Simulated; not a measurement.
# Molecular dynamics of YScSi₂O₇

The input (input.yaml):

```yaml
accuracy: low
crystal:
  lattice:
    - [2.481668, 4.536856, 4.790466]
    - [2.481668, -4.536856, 4.790466]
    - [6.97816, 0.0, 0.0]
  atoms:
    - { symbol: "Y", position: [0.498848, 0.501152, 0.5] }
    - { symbol: Sc, position: [0.884655, 0.115345, 0.5] }
    - { symbol: Si, position: [0.493886, 0.094291, 0.985433] }
    - { symbol: Si, position: [0.405709, 0.006114, 0.514567] }
    - { symbol: O, position: [0.2414865, 0.5457925, 0.3529875] }
    - { symbol: O, position: [0.9542075, 0.2585135, 0.1470125] }
    - { symbol: O, position: [0.478941, 0.021059, 0.25] }
    - { symbol: O, position: [0.0569925, 0.6606775, 0.0259545] }
    - { symbol: O, position: [0.8393225, 0.4430075, 0.4740455] }
    - { symbol: O, position: [0.430423, 0.346362, 0.893949] }
    - { symbol: O, position: [0.153638, 0.069577, 0.606051] }
    - { symbol: "Y", position: [0.998848, 0.001152, 0.0] }
    - { symbol: Sc, position: [0.384655, 0.615345, 0.0] }
    - { symbol: Si, position: [0.993886, 0.594291, 0.485433] }
    - { symbol: Si, position: [0.905709, 0.506114, 0.014567] }
    - { symbol: O, position: [0.7414865, 0.0457925, 0.8529875] }
    - { symbol: O, position: [0.4542075, 0.7585135, 0.6470125] }
    - { symbol: O, position: [0.978941, 0.521059, 0.75] }
    - { symbol: O, position: [0.5569925, 0.1606775, 0.5259545] }
    - { symbol: O, position: [0.3393225, 0.9430075, 0.9740455] }
    - { symbol: O, position: [0.930423, 0.846362, 0.393949] }
    - { symbol: O, position: [0.653638, 0.569577, 0.106051] }
basis:
  ecutwfc: 420.0
kpoints:
  mp_grid: { grid: [2, 2, 2] }
hamiltonian:
  xc: pbe
scf:
  occupations: { method: fermi_dirac, width: 0.3 }
  lower_state_search: "off"
md:
  timestep: 1.12
  n_steps: 200
  ensemble: nvt_langevin
  temperature: 3500.0
  initial_velocities: maxwell_boltzmann
  seed: 514859
  friction: 0.02
```

Command:

```bash
$ dft run input.yaml --threads 2 --pin off --max-ram 5120MiB --backend cpu --events-out ev --progress --plain --runs-dir out
```

It starts from an unrelaxed structure (largest force component 0.76 eV/Å).

Output, in part (step lines):

```
md step     0: t =     0.00 fs  T =  3340.9 K  F+E_penalty+E_count = -22490.45345923 eV  E_kin = 9.500610 eV  (8 SCF iters)
md step     1: t =     1.12 fs  T =  3422.9 K  F+E_penalty+E_count = -22490.36954591 eV  E_kin = 9.733858 eV  (9 SCF iters)
md step     2: t =     2.24 fs  T =  2957.8 K  F+E_penalty+E_count = -22490.16593865 eV  E_kin = 8.411273 eV  (9 SCF iters)
md step     3: t =     3.36 fs  T =  3041.6 K  F+E_penalty+E_count = -22489.86974719 eV  E_kin = 8.649324 eV  (9 SCF iters)
md step     4: t =     4.48 fs  T =  3023.0 K  F+E_penalty+E_count = -22489.46772790 eV  E_kin = 8.596612 eV  (9 SCF iters)
md step     5: t =     5.60 fs  T =  2938.2 K  F+E_penalty+E_count = -22488.96627403 eV  E_kin = 8.355545 eV  (7 SCF iters)
md step     6: t =     6.72 fs  T =  3030.1 K  F+E_penalty+E_count = -22488.38256152 eV  E_kin = 8.616712 eV  (7 SCF iters)
md step     7: t =     7.84 fs  T =  2888.3 K  F+E_penalty+E_count = -22487.74487818 eV  E_kin = 8.213580 eV  (7 SCF iters)
[... lines left out ...]
md step   200: t =   224.00 fs  T =  4053.8 K  F+E_penalty+E_count = -22478.08690537 eV  E_kin = 11.528000 eV  (10 SCF iters)
```

The steps, from the saved trajectory:

```
time (fs)  T (K)  potential energy less start (eV)
        0   3341                             0.000
     6.72   3030                             2.071
    13.44   2772                             5.274
    20.16   2978                             6.589
    26.88   3107                             7.627
     33.6   3235                             8.071
    40.32   3865                             6.105
    47.04   3209                             8.098
    53.76   3077                             8.969
    60.48   2508                            10.297
     67.2   2934                             9.198
    73.92   3108                             8.980
    80.64   2785                            10.050
    87.36   3300                             8.601
    94.08   3628                             8.209
    100.8   2929                             9.717
   107.52   2589                            10.783
   114.24   3296                             8.817
   120.96   3706                             8.305
   127.68   3410                             8.742
    134.4   3628                             8.056
   141.12   3662                             8.424
   147.84   3591                             9.577
   154.56   3555                             9.801
   161.28   2717                            11.776
      168   3213                            11.718
   174.72   4324                            11.374
   181.44   3159                            13.231
   188.16   3370                            13.571
   194.88   4510                            14.056
    201.6   4494                            13.446
   208.32   5036                            11.372
   215.04   4700                            12.313
   221.76   4084                            12.577
```

All steps were run. A run of 0.22 ps of so small a system gives no equilibrium averages. Limits of this set-up: low accuracy level.

Mean squared displacements from the first frame to the last, about the centre of mass: Y 0.61 Å², Sc 0.22 Å², Si 0.13 Å², O 0.39 Å².

Last frame:

```xyz
22
Lattice="2.4817 4.5369 4.7905 2.4817 -4.5369 4.7905 6.9782 0.0000 0.0000" Properties=species:S:1:pos:R:3
Y 6.102 -0.276 5.574
Sc 6.082 3.724 4.024
Si 8.721 1.925 2.687
Si 4.713 1.779 2.083
O 4.579 -1.747 4.477
O 3.620 3.476 5.017
O 3.229 2.396 2.286
O 1.921 -2.016 2.713
O 6.428 1.779 5.682
O 8.701 0.511 3.533
O 5.327 0.565 1.142
Y 2.281 4.811 4.269
Sc 2.532 -0.850 4.645
Si 7.227 2.249 7.461
Si 3.294 2.172 6.407
O 7.881 3.357 3.708
O 7.855 -1.548 5.601
O 8.893 2.817 7.305
O 5.386 1.923 3.490
O 10.171 -2.952 6.357
O 7.523 0.617 7.656
O 2.982 0.789 5.837
```

Run time: 38 min on 2 threads of Arm Neoverse N1, on a shared host, peak memory 1.1 GiB.
